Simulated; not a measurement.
# CdTe: symmetry broken, then relaxed, part 2 of 2

The task, for CdTe: disturb the structure and relax it again and break the symmetry and see whether a relaxation comes back.

DFT PBE, scalar-relativistic, plane waves, PAW. Earlier steps stand in the parts before.

## 8. Relaxing from there

The COD entry's cell or inner coordinates are ideal or old and differ from later refinements, so a difference from it is no clean test against experiment.

input.yaml

```yaml
crystal:
  lattice:
    - [0.0083970333, 3.2988308581, 3.3619969313]
    - [3.2363264057, 0.0463445963, 3.3240493682]
    - [3.2818472804, 3.3064041698, 0.0008237216]
  atoms:
    - { symbol: Cd, position: [0.0063467763, -0.0002453306, 0.001188998] }
    - { symbol: Te, position: [0.7436532237, 0.7502453306, 0.748811002] }
basis:
  ecutwfc: 420
kpoints:
  mp_grid: { grid: [8, 8, 8] }
hamiltonian:
  xc: pbe
scf:
  occupations: { method: gaussian, width: 0.05 }
output:
  forces: true
  stress: true
  eigenvalues: true
relax:
  adjacent_minimum: "off"
  f_tol: 0.01
  max_steps: 80
  cell: { stress_tol: 0.1 }
```

Started as:

```console
$ dft run input.yaml --threads 2 --pin off --max-ram 5120MiB --backend cpu --events-out ev --progress --plain --runs-dir out
```

Log:

```text
Warning: RAYON_NUM_THREADS=2 ignored (pool sized by the plan → 2); use --threads N
Engine: dft, x86_64-unknown-linux-gnu
Pseudopotentials: kind: paw
Pseudopotential: Cd, paw, valence charge 20, recommended cutoff 420 eV (normal), Cd.paw
Pseudopotential: Te, paw, valence charge 16, recommended cutoff 420 eV (normal), Te.paw
Functional definition: PBE
  parameter kappa = 0.804
  parameter beta = 0.06672455060314922
  exchange = pbe_x(kappa = kappa, mu = beta*pi^2/3)
  correlation = pbe_c(beta = beta)
Crystal: 2 atoms, lattice volume = 71.350 Å³
Basis set: ecut = 420 eV, 1403 PW (Γ), exchange–correlation on 64×64×64 points (8 copies of the dense FFT grid, shifted against one another)
Bands: 22, of which v1, the nominal top of the filled ones, is band 18 counted from 1 (17 counted from 0)
Symmetry: 1 space group operations
Space group: P1 (ITA 1), of the structure as read, at distance tolerance 4.1e-5 Å
k-points: 260 of 512 (time reversal used)
Non-local potential: Cd, projectors of the file, l = 0: 3, l = 1: 2, l = 2: 2, l = 3: 1
Non-local potential: Te, projectors of the file, l = 0: 2, l = 1: 2, l = 2: 2, l = 3: 2
PAW form: soft (Blöchl's): semilocal exchange-correlation on the pseudo side does not see the compensation charge
PAW one-centre angular grid: Cd, 590 points (default); XC on 64 Gauss nodes
PAW one-centre angular grid: Te, 590 points (default); XC on 64 Gauss nodes
Initial density: superposition of atomic densities (neutral atoms: chi_scale 0, normalization atom), corrected by the library's trained network
Initial wavefunctions: pseudopotential atomic-orbital guess
Functional: x = pbe(κ = 0.804, μ = 0.2195149727645171), c = pbe(β = 0.06672455060314922)
SCF iter   1: F=—  HF=-15235.323375 eV  |F-HF|=—  |Δ(HF+E_count)|=         —  Δρ=1.46e-3  dr2=3.86e-3  ethr=1.77e-3  ⟨swp⟩=6.0  Hψ=27099  notcnv=0
preconditioner: auto → none  [insulator: Δε(μ)=0.563 eV  Ē_g=11.228 eV  σ=0.050 eV  W_gap=1.00  n_scr=14 (ndim 8)  ℏωp=18.7 eV  f_vac=0.203  D(μ)=0.00/eV (n_scr^D=0)  ε∞_Penn≈3.8]
SCF iter   2: F=—  HF=-15235.322578 eV  |F-HF|=—  |Δ(HF+E_count)|=   7.97e-4  Δρ=5.46e-4  dr2=2.19e-4  ethr=1.07e-5  ⟨swp⟩=2.0  Hψ=11133  notcnv=0
SCF iter   3: F=—  HF=-15235.322636 eV  |F-HF|=—  |Δ(HF+E_count)|=   5.75e-5  Δρ=2.02e-4  dr2=3.08e-5  ethr=6.08e-7  ⟨swp⟩=3.0  Hψ=10390  notcnv=0
SCF iter   4: F=—  HF=-15235.322666 eV  |F-HF|=—  |Δ(HF+E_count)|=   2.96e-5  Δρ=8.93e-5  dr2=8.28e-6  ethr=8.56e-8  ⟨swp⟩=2.2  Hψ=8443  notcnv=0
SCF iter   5: F=—  HF=-15235.322680 eV  |F-HF|=—  |Δ(HF+E_count)|=   1.40e-5  Δρ=2.51e-5  dr2=5.46e-7  ethr=2.30e-8  ⟨swp⟩=2.0  Hψ=8060  notcnv=0
SCF iter   6: F=-15235.322682 eV  HF=-15235.322682 eV  |F-HF|=4.34e-8  |Δ(HF+E_count)|=   1.98e-6  Δρ=3.51e-6  dr2=1.07e-8  ethr=2.78e-10  ⟨swp⟩=7.0  Hψ=26338  notcnv=0
SCF 1 converged in 6 iterations: F = -15235.322682 eV  dr2 = 1.07e-8
relax step   1: F+E_penalty+E_count = -15235.32268156 eV  Δ(F+E_penalty+E_count) = +0.000e0 eV  max|allowed force component| = 2.401e-1 eV/Å  Δτ_max = 0.0000 Å  P = +0.655 GPa  Ω = 71.350 Å³  (6 SCF iters, dr2 threshold 1.00e-7 eV, accepted)
Crystal: 2 atoms, lattice volume = 72.785 Å³
Basis set: ecut = 420 eV, 1429 PW (Γ), exchange–correlation on 64×64×64 points (8 copies of the dense FFT grid, shifted against one another)
Initial density: handed on by an earlier stage of this run
Initial wavefunctions: those handed on with the density
iter 1 solved again at ethr=9.95e-6 eV; its pass at ethr=3.10e-3 eV (dr2=3.58e-3 eV) is discarded
SCF iter   1: F=—  HF=-15235.337707 eV  |F-HF|=—  |Δ(HF+E_count)|=         —  Δρ=2.61e-3  dr2=3.70e-3  ethr=9.95e-6  ⟨swp⟩=2.0  Hψ=34409  notcnv=0
preconditioner: auto → none  [insulator: Δε(μ)=0.540 eV  Ē_g=11.138 eV  σ=0.050 eV  W_gap=1.00  n_scr=14 (ndim 8)  ℏωp=18.5 eV  f_vac=0.206  D(μ)=0.00/eV (n_scr^D=0)  ε∞_Penn≈3.7]
SCF iter   2: F=—  HF=-15235.336725 eV  |F-HF|=—  |Δ(HF+E_count)|=   9.81e-4  Δρ=9.56e-4  dr2=3.77e-4  ethr=9.95e-6  ⟨swp⟩=3.0  Hψ=11568  notcnv=0
SCF iter   3: F=—  HF=-15235.336737 eV  |F-HF|=—  |Δ(HF+E_count)|=   1.19e-5  Δρ=3.35e-4  dr2=3.76e-5  ethr=1.05e-6  ⟨swp⟩=1.9  Hψ=6773  notcnv=0
SCF iter   4: F=—  HF=-15235.336745 eV  |F-HF|=—  |Δ(HF+E_count)|=   7.59e-6  Δρ=6.90e-5  dr2=2.44e-6  ethr=1.05e-7  ⟨swp⟩=2.6  Hψ=8721  notcnv=0
SCF iter   5: F=—  HF=-15235.336745 eV  |F-HF|=—  |Δ(HF+E_count)|=   4.16e-8  Δρ=2.68e-5  dr2=5.01e-7  ethr=6.79e-9  ⟨swp⟩=2.0  Hψ=10140  notcnv=0
SCF iter   6: F=-15235.336745 eV  HF=-15235.336745 eV  |F-HF|=7.24e-10  |Δ(HF+E_count)|=   8.83e-8  Δρ=4.24e-6  dr2=1.28e-8  ethr=5.56e-10  ⟨swp⟩=6.1  Hψ=25317  notcnv=0
SCF 2 converged in 6 iterations: F = -15235.336745 eV  dr2 = 1.28e-8
relax step   2: F+E_penalty+E_count = -15235.33674484 eV  Δ(F+E_penalty+E_count) = -1.406e-2 eV  max|allowed force component| = 6.792e-2 eV/Å  Δτ_max = 0.0428 Å  P = -0.145 GPa  Ω = 72.785 Å³  energy of the carried Pulay correction = -3.050e-4 eV  (6 SCF iters, dr2 threshold 2.00e-7 eV, accepted)
Crystal: 2 atoms, lattice volume = 72.541 Å³
Basis set: ecut = 420 eV, 1419 PW (Γ), exchange–correlation on 64×64×64 points (8 copies of the dense FFT grid, shifted against one another)
iter 1 solved again at ethr=7.11e-7 eV; its pass at ethr=3.10e-3 eV (dr2=2.56e-4 eV) is discarded
SCF iter   1: F=—  HF=-15235.338257 eV  |F-HF|=—  |Δ(HF+E_count)|=         —  Δρ=6.62e-4  dr2=2.27e-4  ethr=7.11e-7  ⟨swp⟩=2.7  Hψ=32348  notcnv=0
preconditioner: auto → none  [insulator: Δε(μ)=0.564 eV  Ē_g=11.148 eV  σ=0.050 eV  W_gap=1.00  n_scr=14 (ndim 8)  ℏωp=18.5 eV  f_vac=0.204  D(μ)=0.00/eV (n_scr^D=0)  ε∞_Penn≈3.8]
SCF iter   2: F=—  HF=-15235.338203 eV  |F-HF|=—  |Δ(HF+E_count)|=   5.33e-5  Δρ=2.51e-4  dr2=2.59e-5  ethr=6.30e-7  ⟨swp⟩=2.0  Hψ=9299  notcnv=0
SCF iter   3: F=—  HF=-15235.338195 eV  |F-HF|=—  |Δ(HF+E_count)|=   7.89e-6  Δρ=8.12e-5  dr2=2.27e-6  ethr=7.20e-8  ⟨swp⟩=2.0  Hψ=7404  notcnv=0
SCF iter   4: F=-15235.338196 eV  HF=-15235.338196 eV  |F-HF|=2.22e-8  |Δ(HF+E_count)|=   5.11e-7  Δρ=1.64e-5  dr2=1.18e-7  ethr=5.56e-10  ⟨swp⟩=4.8  Hψ=27969  notcnv=0
SCF 3 converged in 4 iterations: F = -15235.338196 eV  dr2 = 1.18e-7
relax step   3: F+E_penalty+E_count = -15235.33819596 eV  Δ(F+E_penalty+E_count) = -1.451e-3 eV  max|allowed force component| = 6.200e-3 eV/Å  Δτ_max = 0.0114 Å  P = -0.032 GPa  Ω = 72.541 Å³  energy of the carried Pulay correction = -2.538e-4 eV  (4 SCF iters, dr2 threshold 2.00e-7 eV, accepted)
Crystal: 2 atoms, lattice volume = 72.468 Å³
Basis set: ecut = 420 eV, 1411 PW (Γ), exchange–correlation on 64×64×64 points (8 copies of the dense FFT grid, shifted against one another)
iter 1 solved again at ethr=2.77e-7 eV; its pass at ethr=3.10e-3 eV (dr2=9.96e-5 eV) is discarded
SCF iter   1: F=—  HF=-15235.338447 eV  |F-HF|=—  |Δ(HF+E_count)|=         —  Δρ=2.00e-4  dr2=2.76e-5  ethr=2.77e-7  ⟨swp⟩=3.0  Hψ=34012  notcnv=0
preconditioner: auto → none  [insulator: Δε(μ)=0.581 eV  Ē_g=11.152 eV  σ=0.050 eV  W_gap=1.00  n_scr=14 (ndim 8)  ℏωp=18.5 eV  f_vac=0.204  D(μ)=0.00/eV (n_scr^D=0)  ε∞_Penn≈3.8]
SCF iter   2: F=—  HF=-15235.338447 eV  |F-HF|=—  |Δ(HF+E_count)|=   4.65e-7  Δρ=9.88e-5  dr2=5.45e-6  ethr=7.66e-8  ⟨swp⟩=1.1  Hψ=5755  notcnv=0
SCF iter   3: F=—  HF=-15235.338449 eV  |F-HF|=—  |Δ(HF+E_count)|=   2.26e-6  Δρ=1.76e-5  dr2=1.75e-7  ethr=1.52e-8  ⟨swp⟩=2.0  Hψ=8060  notcnv=0
SCF iter   4: F=-15235.338449 eV  HF=-15235.338449 eV  |F-HF|=1.11e-8  |Δ(HF+E_count)|=   3.05e-8  Δρ=5.94e-6  dr2=2.40e-8  ethr=1.39e-10  ⟨swp⟩=6.4  Hψ=26451  notcnv=0
SCF 4 converged in 4 iterations: F = -15235.338449 eV  dr2 = 2.40e-8
relax step   4: F+E_penalty+E_count = -15235.33844924 eV  Δ(F+E_penalty+E_count) = -2.533e-4 eV  max|allowed force component| = 9.093e-5 eV/Å  Δτ_max = 0.0015 Å  P = +0.004 GPa  Ω = 72.468 Å³  energy of the carried Pulay correction = -2.385e-4 eV  (4 SCF iters, dr2 threshold 5.01e-8 eV, accepted)
Initial wavefunctions: pseudopotential atomic-orbital guess (no wavefunctions were taken with the density)
iter 1 solved again at ethr=9.84e-8 eV; its pass at ethr=3.10e-3 eV (dr2=3.54e-5 eV) is discarded
SCF iter   1: F=—  HF=-15235.338028 eV  |F-HF|=—  |Δ(HF+E_count)|=         —  Δρ=1.41e-4  dr2=5.16e-7  ethr=9.84e-8  ⟨swp⟩=4.0  Hψ=42492  notcnv=0
preconditioner: auto → none  [insulator: Δε(μ)=0.582 eV  Ē_g=11.152 eV  σ=0.050 eV  W_gap=1.00  n_scr=14 (ndim 8)  ℏωp=18.5 eV  f_vac=0.204  D(μ)=0.00/eV (n_scr^D=0)  ε∞_Penn≈3.8]
SCF iter   2: F=—  HF=-15235.338520 eV  |F-HF|=—  |Δ(HF+E_count)|=   4.92e-4  Δρ=7.01e-5  dr2=1.14e-7  ethr=1.43e-9  ⟨swp⟩=2.8  Hψ=10677  notcnv=0
SCF iter   3: F=—  HF=-15235.338683 eV  |F-HF|=—  |Δ(HF+E_count)|=   1.62e-4  Δρ=9.00e-6  dr2=9.35e-9  ethr=3.16e-10  ⟨swp⟩=2.3  Hψ=9190  notcnv=0
SCF iter   4: F=—  HF=-15235.338685 eV  |F-HF|=—  |Δ(HF+E_count)|=   2.40e-6  Δρ=2.27e-6  dr2=1.14e-9  ethr=2.60e-11  ⟨swp⟩=2.0  Hψ=9360  notcnv=0
SCF iter   5: F=—  HF=-15235.338685 eV  |F-HF|=—  |Δ(HF+E_count)|=   1.25e-7  Δρ=6.04e-7  dr2=9.77e-11  ethr=3.18e-12  ⟨swp⟩=2.0  Hψ=8005  notcnv=0
SCF iter   6: F=-15235.338685 eV  HF=-15235.338685 eV  |F-HF|=2.91e-10  |Δ(HF+E_count)|=   7.21e-9  Δρ=1.39e-7  dr2=6.58e-12  ethr=1.00e-12  ⟨swp⟩=5.3  Hψ=20378  notcnv=0
SCF 5 converged in 6 iterations: F = -15235.338685 eV  dr2 = 6.58e-12
relax step   5: F+E_penalty+E_count = -15235.33868530 eV  Δ(F+E_penalty+E_count) = -2.361e-4 eV  max|allowed force component| = 1.391e-4 eV/Å  Δτ_max = 0.0000 Å  P = +0.003 GPa  Ω = 72.468 Å³  stress off target by 2.05e-2 GPa  SCF on the basis re-selected at this cell (its energy is not comparable with the rows above)  (6 SCF iters)
basis re-selected at this cell: Δ(F+E_penalty+E_count) = -2.361e-4 eV, ΔP = -0.002 GPa vs the last step (what re-selecting the basis moved, of the pressure what is left beyond the Pulay correction that the steps carried, after the strain that the cell walked since its last selection, with what the two solves' SCF thresholds leave and, on support functions, any second-order correction that the steps lacked; it is no measure of the basis error at this ecutwfc). This SCF's stress stands 2.05e-2 GPa from its target on what of the cell is left free (relax.cell.stress_tol is 1.00e-1 GPa) and its largest allowed force component is 1.39e-4 eV/Å (relax.f_tol is 1.00e-2 eV/Å): within both
SCF converged after 6 iterations
Free energy (F): -15235.338685 eV
Harris-Foulkes:  -15235.338685 eV  (|F-HF|=2.91e-10)
Internal energy: -15235.338685 eV  (E = F + TS)
E sigma→0 (E₀):  -15235.338685 eV
Fermi energy:    6.898012 eV
--- Per-component energies (eV) ---
  E_band       = -815.119395
  E_kinetic    = 684.554044
  E_local      = -5555.502646  (includes V_loc(G=0)·N_el)
  E_nonlocal   = -276.745017
  E_hartree    = 2789.228788
  E_xc         = -300.460630
  E_vxc        = -324.988414  (∫ρ·V_xc dr)
  E_paw        = -8746.039646  (= ΣΔE_a)
  E_vpaw       = -920.894863  (= ΣTr[D̂ρ^β])
  E_aug_tail   = -0.000159  (compensation charges beyond the density's cutoff)
  E_ewald      = -3830.373419
  E_smearing   = -0.000000  (= −TS)
  E_closure    = 0.000000  (closes the sum)
  Σ components = -15235.338685   (vs F -15235.338685, Δ=0.00e0)
--- Forces (eV/Å), atoms counted from 1 ---
  atom   1  Cd     0.00002559    -0.00013902     0.00004954
  atom   2  Te    -0.00002555     0.00013908    -0.00004944
  max |Σ_I F_I| component: 1.03e-7 eV/Å
--- Stress (GPa, compression-positive) ---
        0.020387      -0.000677       0.002127
       -0.000677       0.006278      -0.001188
        0.002127      -0.001188      -0.019141
  P = ⅓ Tr σ = 0.0025 GPa (0.025 kbar)
--- Band table (eV; the first three rows and the last of 260) ---
  k-point 0: bands = ["-95.3755", "-56.4378", "-56.4377", "-56.4374", "-29.2881", "-29.2880", "-29.2877", "-29.2822", "-29.2818", "-4.2315", "-1.4797", "-1.4793", "-1.4791", "-1.2622", "-1.2620", "6.5984", "6.6032", "6.6059", "7.1879", "11.2553", "11.2558", "11.2568"]
  k-point 1: bands = ["-95.3755", "-56.4378", "-56.4377", "-56.4374", "-29.2881", "-29.2879", "-29.2877", "-29.2822", "-29.2818", "-4.1812", "-1.4703", "-1.4700", "-1.4369", "-1.2629", "-1.2627", "5.4221", "6.4801", "6.4856", "8.0842", "11.2034", "11.4491", "11.4501"]
  k-point 2: bands = ["-95.3755", "-56.4378", "-56.4377", "-56.4374", "-29.2881", "-29.2879", "-29.2876", "-29.2822", "-29.2817", "-4.0597", "-1.4498", "-1.4495", "-1.2996", "-1.2622", "-1.2622", "4.0423", "6.2226", "6.2300", "8.4849", "11.7658", "11.7711", "11.8514"]
  k-point 259: bands = ["-95.3755", "-56.4379", "-56.4377", "-56.4374", "-29.2881", "-29.2878", "-29.2875", "-29.2821", "-29.2817", "-3.8909", "-1.4268", "-1.4263", "-1.2548", "-1.2544", "-0.9589", "2.5289", "5.9126", "5.9221", "8.3620", "11.8226", "11.8340", "13.5977"]
--- Relaxed structure (4 steps of the walk, 4 accepted, 1 SCFs on fresh bases) ---
  F+E_penalty+E_count = -15235.33868530 eV   max|allowed force component| = 1.391e-4 eV/Å   (the final SCF, on the basis selected at the relaxed cell)
  cell:  # Å, volume = 72.4681 Å³
    - [-0.00014354649293314356, 3.308426699394647, 3.3135339028185835]
    - [3.3052692691017262, 0.00018292358728556543, 3.3131664752114487]
    - [3.3055334328450665, 3.3084118717197932, -0.00011709764011982914]
  atoms:
    - { symbol: Cd, position: [1.7084291051511333e-5, -2.7171682342362925e-5, 1.3561339024800401e-5] }
    - { symbol: Te, position: [0.7499829157089485, 0.7500271716823426, 0.7499864386609747] }
```

It took 2.1 min on 2 threads of Intel Xeon Platinum 8259CL at 2.50GHz (Skylake/Cascade Lake), shared host; peak memory 0.75 GiB.

Relaxation path:

```
step  E - E(step 1) (eV/cell)  largest force component (eV/Å)  pressure (GPa)  volume (Å³)
   1                   0.0000                          0.2401            0.65        71.35
   2                  -0.0141                          0.0679           -0.15        72.79
   3                  -0.0155                          0.0062           -0.03        72.54
   4                  -0.0158                          0.0001            0.00        72.47
   5                  -0.0160                          0.0001            0.00        72.47
```

Step 1 is the start. Step 5 repeats the geometry before it on a plane-wave basis chosen anew for that cell, so its energy need not be comparable with the rows above.

|  | before | after | change |
| --- | --- | --- | --- |
| a (Å) | 4.710 | 4.682 | -0.6 % |
| b (Å) | 4.640 | 4.680 | +0.9 % |
| c (Å) | 4.659 | 4.677 | +0.4 % |
| α (°) | 60.09 | 60.05 | -0.1 % |
| β (°) | 60.10 | 60.01 | -0.1 % |
| γ (°) | 58.69 | 59.93 | +2.1 % |
| volume (Å³/atom) | 35.67 | 36.23 | +1.6 % |
| shortest distance (Å) | 2.809 | 2.866 | +2.0 % |
| space group (0.01 Å) | P1 | F222 | changed |

## 9. What came out

This closing draws on all 2 parts. Changes of volume or cell count from the first structure of part 1.

| quantity | value |
| --- | --- |
| cost of the disturbance (symmetry broken, then relaxed, step 6) | 8.0 meV/atom |
| end of the relaxation, from the reference (symmetry broken, then relaxed, step 6) | +0.0 meV/atom |
| final space group (symmetry broken, then relaxed, step 6) | F-43m (tolerance 0.05 Å; reference F-43m) |
| volume change (symmetry broken, then relaxed, step 6) | +0.03 % |

What this shows: Symmetry broken, then relaxed, step 3: this part did not finish, so it gives no result. Symmetry broken, then relaxed, step 6: it comes back to the reference (within 1.5 meV/atom), so the structure resists this disturbance. These runs have no spin-orbit coupling; with Te it would split and shift bands.
